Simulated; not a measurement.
# BCl₃H₄OSi: one molecule under many settings

How do the results and run time of BCl₃H₄OSi respond when the settings are drawn wide?

Method: the settings change from run to run; program: unnamed code, Gaussian basis.

### 1 The relaxed structure

The geometry comes from an earlier relaxation with PBE0-D4 in a triple-zeta def2 set; it is a stationary point, not always the lowest conformer.

SMILES `[SiH3][OH+][B-](Cl)(Cl)Cl`, 10 atoms, charge 0, spin multiplicity 1.

Atoms are counted from 1 here; the program's logs count them from 0.

Bond lengths: Si1–O2 1.732 Å, Si1–H7 1.483 Å, Si1–H8 1.471 Å, Si1–H9 1.470 Å, O2–B3 1.590 Å, O2–H10 0.966 Å, B3–Cl4 1.818 Å, B3–Cl5 1.807 Å, B3–Cl6 1.827 Å. Angles: O2–Si1–H7 100.2°, O2–Si1–H8 109.4°, O2–Si1–H9 108.4°, H7–Si1–H8 111.5°, H7–Si1–H9 111.2°, H8–Si1–H9 115.0°, Si1–O2–B3 123.5°, Si1–O2–H10 118.2°, B3–O2–H10 111.7°, O2–B3–Cl4 105.9°, O2–B3–Cl5 105.6°, O2–B3–Cl6 102.0°, Cl4–B3–Cl5 113.6°, Cl4–B3–Cl6 113.4°, Cl5–B3–Cl6 114.8°.

### 2 B3LYP5/6-31G*

in.yaml reads:

```yaml
crystal:
  periodic: [false, false, false]
  atoms:
    - {symbol: Si, position_ang: [0.248049, -1.028880, 1.058951]}
    - {symbol: O, position_ang: [0.615591, 0.047822, -0.247531]}
    - {symbol: B, position_ang: [-0.437254, 1.063744, -0.869804]}
    - {symbol: Cl, position_ang: [-1.288307, 0.152723, -2.193620]}
    - {symbol: Cl, position_ang: [0.533162, 2.467149, -1.464196]}
    - {symbol: Cl, position_ang: [-1.509046, 1.426060, 0.564728]}
    - {symbol: H, position_ang: [1.344468, -2.014566, 0.903708]}
    - {symbol: H, position_ang: [-1.067793, -1.645535, 0.829680]}
    - {symbol: H, position_ang: [0.375446, -0.286373, 2.321811]}
    - {symbol: H, position_ang: [1.268684, -0.233445, -0.900726]}
basis:
  gaussian: {orbitals: "6-31G*"}
hamiltonian: {xc: {name: B3LYP5}}
```

Launch:

```console
$ dft run in.yaml --threads 4 --pin off --events-out ev --progress --plain --max-ram 11315MiB
```

What it wrote:

```text
Functional definition: B3LYP5
  name "B3LYP5"
  cite "Stephens, Devlin, Chabalowski & Frisch, J. Phys. Chem. 98, 11623 (1994) doi:10.1021/j100096a001"
  cite "Becke, Phys. Rev. A 38, 3098 (1988) doi:10.1103/PhysRevA.38.3098"
  cite "Lee, Yang & Parr, Phys. Rev. B 37, 785 (1988) doi:10.1103/PhysRevB.37.785"
  cite "Vosko, Wilk & Nusair, Can. J. Phys. 58, 1200 (1980) doi:10.1139/p80-159"
  parameter a0 = 0.2
  parameter ax = 0.72
  parameter ac = 0.81
  exchange = (1 - a0 - ax)*slater_x + ax*b88_x + a0*exact_x
  correlation = (1 - ac)*vwn5_c + ac*lyp_c
1058 factors; integrals over basis functions are off by at most 8.1e-4 eV
mean field evaluation 1: about -48226.5647 eV, gradient 3.9e1 eV
mean field evaluation 2: about -48224.2327 eV, gradient 5.5e1 eV
mean field evaluation 4: about -48229.3176 eV, gradient 1.6e0 eV
mean field evaluation 8: about -48229.4846 eV, gradient 1.4e-1 eV
mean field evaluation 16: about -48229.4847 eV, gradient 1.8e-5 eV
mean field -48229.48471126 eV, -1772.4008720199 hartree, gradient 1.8e-5 eV, S^2 0.000000; 0 other end points of the search recorded, 0 dependent functions left out
reference -48229.48498055 eV, -1772.4008819161 hartree; 41, 41 occupied and 73, 73 virtual orbitals, 1058 factors
Total energy: -48229.48498055 eV, -1772.4008819161 hartree
```

Wall time 0.6 s (4 threads of AMD EPYC 9R45, shared host).

### 3 CAM-B3LYP/pcseg-2

Set apart from the defaults: charge +1, multiplicity 2, atoms shaken by 0.08 Å, finite nuclei, D4 dispersion, the search for lower states set to off.

in.yaml reads:

```yaml
crystal:
  periodic: [false, false, false]
  atoms:
    - {symbol: Si, position_ang: [0.198601, -1.131303, 0.963787]}
    - {symbol: O, position_ang: [0.531130, 0.147808, -0.160578]}
    - {symbol: B, position_ang: [-0.475797, 1.247675, -0.827697]}
    - {symbol: Cl, position_ang: [-1.323631, 0.235196, -2.156988]}
    - {symbol: Cl, position_ang: [0.589503, 2.520531, -1.419188]}
    - {symbol: Cl, position_ang: [-1.533603, 1.415316, 0.601305]}
    - {symbol: H, position_ang: [1.228113, -1.965716, 0.871279]}
    - {symbol: H, position_ang: [-1.107047, -1.588241, 0.928522]}
    - {symbol: H, position_ang: [0.306594, -0.266879, 2.330746]}
    - {symbol: H, position_ang: [1.154099, -0.278172, -0.980111]}
basis:
  gaussian: {orbitals: pcseg-2, nuclear_model: gaussian}
total_charge: 1
magnetization: {spin_polarized: true, initial_magnetization: 1}
hamiltonian: {xc: {name: CAM-B3LYP}, dispersion: d4}
scf: {lower_state_search: off}
output: {forces: true}
```

The command is unchanged.

What it wrote, shortened:

```text
Functional definition: CAM-B3LYP
  name "CAM-B3LYP"
  cite "Yanai, Tew & Handy, Chem. Phys. Lett. 393, 51 (2004) doi:10.1016/j.cplett.2004.06.011"
  cite "Iikura, Tsuneda, Yanai & Hirao, J. Chem. Phys. 115, 3540 (2001) doi:10.1063/1.1383587"
  cite "Becke, Phys. Rev. A 38, 3098 (1988) doi:10.1103/PhysRevA.38.3098"
  cite "Lee, Yang & Parr, Phys. Rev. B 37, 785 (1988) doi:10.1103/PhysRevB.37.785"
  cite "Vosko, Wilk & Nusair, Can. J. Phys. 58, 1200 (1980) doi:10.1139/p80-159"
[...]
  # Exact exchange under (alpha + beta erf(omega r))/r, Becke's under what is left of 1/r.
[...]
1642 factors; their error is unknown
343 factors; integrals over basis functions are off by at most 1.1e-5 eV
[...]
mean field -48230.38335052 eV, -1772.4338964037 hartree, gradient 6.9e-6 eV, S^2 0.756261; 0 other end points of the search recorded, 0 dependent functions left out
[...]
Atom 1 at     0.531130     0.147808    -0.160578 Å, force     2.500819    -1.935762    -4.835456 eV/Å
Atom 2 at    -0.475797     1.247675    -0.827697 Å, force     1.297070    -1.717965     0.800555 eV/Å
Atom 3 at    -1.323631     0.235196    -2.156988 Å, force    -0.180655     0.863400     0.364206 eV/Å
Atom 4 at     0.589503     2.520531    -1.419188 Å, force    -0.588226     0.156974    -0.162220 eV/Å
Atom 5 at    -1.533603     1.415316     0.601305 Å, force    -0.994911     0.877975    -0.451170 eV/Å
Atom 6 at     1.228113    -1.965716     0.871279 Å, force     2.653220    -2.351142    -0.714524 eV/Å
Atom 7 at    -1.107047    -1.588241     0.928522 Å, force    -1.688309    -0.798697    -0.681494 eV/Å
Atom 8 at     0.306594    -0.266879     2.330746 Å, force    -0.060814    -1.276703    -1.688369 eV/Å
Atom 9 at     1.154099    -0.278172    -0.980111 Å, force    -2.132785     1.900385     3.223228 eV/Å
Dipole moment:     0.280310    -0.692276    -0.087632 e Å
Checks for a lower state left out: stability, starts, cluster_reference, orbital_swaps, neighbouring_geometries, increment
```

Run time: 4.5 s. Hardware: 4 threads of AMD EPYC 9R45, shared host; peak memory 1.1 GiB.

Largest force 6.014 eV/Å, ⟨S²⟩ 0.756.

### 4 B3LYP/STO-3G

This run has atoms shaken by 0.03 Å, a point charge of -1.00 e beside it, D3(BJ) dispersion, high accuracy, the search for lower states set to off.

in.yaml reads:

```yaml
crystal:
  periodic: [false, false, false]
  atoms:
    - {symbol: Si, position_ang: [0.214200, -1.020714, 1.015442]}
    - {symbol: O, position_ang: [0.627305, 0.078300, -0.281428]}
    - {symbol: B, position_ang: [-0.448379, 0.972481, -0.871352]}
    - {symbol: Cl, position_ang: [-1.274377, 0.151180, -2.192969]}
    - {symbol: Cl, position_ang: [0.512843, 2.481600, -1.476430]}
    - {symbol: Cl, position_ang: [-1.498795, 1.399424, 0.553346]}
    - {symbol: H, position_ang: [1.337053, -2.021509, 0.867206]}
    - {symbol: H, position_ang: [-1.094393, -1.615297, 0.811360]}
    - {symbol: H, position_ang: [0.367570, -0.335650, 2.327569]}
    - {symbol: H, position_ang: [1.253145, -0.248391, -0.891791]}
basis:
  gaussian: {orbitals: STO-3G, point_charges: [{charge: -1.00, position_ang: [4.213, -0.634, 0.942]}]}
hamiltonian: {xc: {name: B3LYP}, dispersion: d3bj}
accuracy: high
scf: {lower_state_search: off}
output: {forces: true}
```

The command is unchanged.

What it wrote, shortened:

```text
Functional definition: B3LYP
  name "B3LYP"
  cite "Stephens, Devlin, Chabalowski & Frisch, J. Phys. Chem. 98, 11623 (1994) doi:10.1021/j100096a001"
  cite "Becke, Phys. Rev. A 38, 3098 (1988) doi:10.1103/PhysRevA.38.3098"
  cite "Lee, Yang & Parr, Phys. Rev. B 37, 785 (1988) doi:10.1103/PhysRevB.37.785"
  cite "Vosko, Wilk & Nusair, Can. J. Phys. 58, 1200 (1980) doi:10.1139/p80-159"
[...]
1072 factors; integrals over basis functions are off by at most 5.9e-9 eV
[...]
mean field -47701.99959083 eV, -1753.0161513863 hartree, gradient 1.5e-8 eV, S^2 0.000000; 0 other end points of the search recorded, 0 dependent functions left out
[...]
reference -47701.99962824 eV, -1753.0161527610 hartree; 41, 41 occupied and 9, 9 virtual orbitals, 1072 factors
Total energy: -47702.64756118 eV, -1753.0399638574 hartree
[...]
Atom 1 at     0.627305     0.078300    -0.281428 Å, force    -3.801422     1.081138     3.290499 eV/Å
Atom 2 at    -0.448379     0.972481    -0.871352 Å, force     2.231028     2.200371     0.498501 eV/Å
Atom 3 at    -1.274377     0.151180    -2.192969 Å, force    -1.369181    -1.519332    -2.001213 eV/Å
Atom 4 at     0.512843     2.481600    -1.476430 Å, force    -0.074342    -0.005648    -0.121074 eV/Å
Atom 5 at    -1.498795     1.399424     0.553346 Å, force    -0.878339     0.088935     1.064366 eV/Å
Atom 6 at     1.337053    -2.021509     0.867206 Å, force    -1.296228     0.847669     0.039306 eV/Å
Atom 7 at    -1.094393    -1.615297     0.811360 Å, force     0.143589     0.214328    -0.180285 eV/Å
Atom 8 at     0.367570    -0.335650     2.327569 Å, force    -0.322953    -0.349344    -1.055282 eV/Å
Atom 9 at     1.253145    -0.248391    -0.891791 Å, force     3.578465    -1.413651    -3.040163 eV/Å
Dipole moment:     0.910249    -1.340024     0.668779 e Å
Checks for a lower state left out: stability, starts, cluster_reference, orbital_swaps, neighbouring_geometries, increment
```

Run time: 0.7 s. Hardware: 4 threads of AMD EPYC 9R45, shared host.

Largest force 5.143 eV/Å, dipole 8.42 D.

### 5 r2SCAN0/def2-mTZVP

Set apart from the defaults: charge -1, multiplicity 2, restricted open-shell orbitals, density fitting with def2-universal-jkfit, D3(BJ) with three-body dispersion.

in.yaml reads:

```yaml
crystal:
  periodic: [false, false, false]
  atoms:
    - {symbol: Si, position_ang: [0.248049, -1.028880, 1.058951]}
    - {symbol: O, position_ang: [0.615591, 0.047822, -0.247531]}
    - {symbol: B, position_ang: [-0.437254, 1.063744, -0.869804]}
    - {symbol: Cl, position_ang: [-1.288307, 0.152723, -2.193620]}
    - {symbol: Cl, position_ang: [0.533162, 2.467149, -1.464196]}
    - {symbol: Cl, position_ang: [-1.509046, 1.426060, 0.564728]}
    - {symbol: H, position_ang: [1.344468, -2.014566, 0.903708]}
    - {symbol: H, position_ang: [-1.067793, -1.645535, 0.829680]}
    - {symbol: H, position_ang: [0.375446, -0.286373, 2.321811]}
    - {symbol: H, position_ang: [1.268684, -0.233445, -0.900726]}
basis:
  gaussian: {orbitals: def2-mTZVP, fitting: {mean_field: def2-universal-jkfit}}
total_charge: -1
magnetization: {spin_polarized: false, initial_magnetization: 1}
hamiltonian: {xc: {name: r2SCAN0}, dispersion: d3bjatm}
output: {forces: true}
```

Launched as before.

What it wrote, shortened:

```text
Functional definition: r2SCAN0
  name "r2SCAN0"
  cite "Bursch, Neugebauer, Ehlert & Grimme, J. Chem. Phys. 156, 134105 (2022) doi:10.1063/5.0086040"
  cite "Furness, Kaplan, Ning, Perdew & Sun, J. Phys. Chem. Lett. 11, 8208 (2020) doi:10.1021/acs.jpclett.0c02405"
  cite "Furness, Kaplan, Ning, Perdew & Sun, J. Phys. Chem. Lett. 11, 9248 (2020) doi:10.1021/acs.jpclett.0c03077"
  parent r2scan
[...]
736 factors; integrals over basis functions are off by at most 8.7e-1 eV
[...]
mean field -48234.48546637 eV, -1772.5846463806 hartree, gradient 6.9e-5 eV, S^2 0.750000; 0 other end points of the search recorded, 0 dependent functions left out
[...]
reference -48234.48547859 eV, -1772.5846468296 hartree; 42, 41 occupied and 101, 102 virtual orbitals, 736 factors
Total energy: -48234.60426283 eV, -1772.5890120699 hartree
Atom 0 at     0.248049    -1.028880     1.058951 Å, force     0.124994    -1.724706     1.512393 eV/Å
Atom 1 at     0.615591     0.047822    -0.247531 Å, force    -1.709783     2.160218    -0.199901 eV/Å
Atom 2 at    -0.437254     1.063744    -0.869804 Å, force     1.092836    -1.335711     0.928592 eV/Å
Atom 3 at    -1.288307     0.152723    -2.193620 Å, force    -0.428557     0.018209    -0.483640 eV/Å
Atom 4 at     0.533162     2.467149    -1.464196 Å, force     0.084936     0.639551    -0.266766 eV/Å
Atom 5 at    -1.509046     1.426060     0.564728 Å, force    -0.592760     0.640544    -0.011430 eV/Å
Atom 6 at     1.344468    -2.014566     0.903708 Å, force     0.120546     0.007026    -0.123937 eV/Å
Atom 7 at    -1.067793    -1.645535     0.829680 Å, force    -0.058370     0.157602    -0.163905 eV/Å
Atom 8 at     0.375446    -0.286373     2.321811 Å, force     0.005643     0.200722    -0.104282 eV/Å
Atom 9 at     1.268684    -0.233445    -0.900726 Å, force     1.360515    -0.763454    -1.087124 eV/Å
Dipole moment:    -0.143293     0.495076    -0.410351 e Å
```

It took 2.8 s on 4 threads of AMD EPYC 9R45, shared host; peak memory 0.62 GiB.

Largest force 2.762 eV/Å.

### 6 BHLYP/def2-SVP

Options: coordinates scaled by 1.05.

in.yaml reads:

```yaml
crystal:
  periodic: [false, false, false]
  atoms:
    - {symbol: Si, position_ang: [0.260451, -1.080324, 1.111898]}
    - {symbol: O, position_ang: [0.646370, 0.050213, -0.259908]}
    - {symbol: B, position_ang: [-0.459117, 1.116931, -0.913294]}
    - {symbol: Cl, position_ang: [-1.352722, 0.160359, -2.303301]}
    - {symbol: Cl, position_ang: [0.559820, 2.590507, -1.537406]}
    - {symbol: Cl, position_ang: [-1.584498, 1.497363, 0.592965]}
    - {symbol: H, position_ang: [1.411691, -2.115294, 0.948893]}
    - {symbol: H, position_ang: [-1.121183, -1.727811, 0.871164]}
    - {symbol: H, position_ang: [0.394218, -0.300691, 2.437902]}
    - {symbol: H, position_ang: [1.332119, -0.245117, -0.945762]}
basis:
  gaussian: {orbitals: def2-SVP}
hamiltonian: {xc: {name: BHLYP}}
output: {forces: true}
```

The command is unchanged.

What it wrote, shortened:

```text
Functional definition: BHLYP
  name "BHLYP"
  cite "Becke, J. Chem. Phys. 98, 1372 (1993) doi:10.1063/1.464304"
  cite "Becke, Phys. Rev. A 38, 3098 (1988) doi:10.1103/PhysRevA.38.3098"
  cite "Lee, Yang & Parr, Phys. Rev. B 37, 785 (1988) doi:10.1103/PhysRevB.37.785"
[...]
1128 factors; integrals over basis functions are off by at most 1.1e-3 eV
[...]
mean field -48220.25235334 eV, -1772.0615891243 hartree, gradient 4.6e-5 eV, S^2 0.000000; 0 other end points of the search recorded, 0 dependent functions left out
[...]
reference -48220.25253980 eV, -1772.0615959767 hartree; 41, 41 occupied and 79, 79 virtual orbitals, 1128 factors
Total energy: -48220.25253980 eV, -1772.0615959767 hartree
Atom 0 at     0.260451    -1.080324     1.111898 Å, force     0.210718    -0.042105    -0.090306 eV/Å
Atom 1 at     0.646370     0.050213    -0.259908 Å, force     0.269227    -0.610602    -1.096524 eV/Å
Atom 2 at    -0.459117     1.116931    -0.913294 Å, force    -0.058642     0.155566    -0.139841 eV/Å
Atom 3 at    -1.352722     0.160359    -2.303301 Å, force     0.924480     0.853672     1.383768 eV/Å
Atom 4 at     0.559820     2.590507    -1.537406 Å, force    -0.949974    -1.517388     0.650102 eV/Å
Atom 5 at    -1.584498     1.497363     0.592965 Å, force     1.098151    -0.431361    -1.342649 eV/Å
Atom 6 at     1.411691    -2.115294     0.948893 Å, force    -1.011859     0.921964     0.119982 eV/Å
Atom 7 at    -1.121183    -1.727811     0.871164 Å, force     1.252397     0.637363     0.172414 eV/Å
Atom 8 at     0.394218    -0.300691     2.437902 Å, force    -0.123250    -0.669150    -1.247448 eV/Å
Atom 9 at     1.332119    -0.245117    -0.945762 Å, force    -1.611249     0.702041     1.590501 eV/Å
Dipole moment:     0.677412    -0.971480     0.551665 e Å
```

Wall time 0.8 s (4 threads of AMD EPYC 9R45, shared host).

Largest force 2.370 eV/Å, dipole 6.28 D.

[end of part 1 of 2]
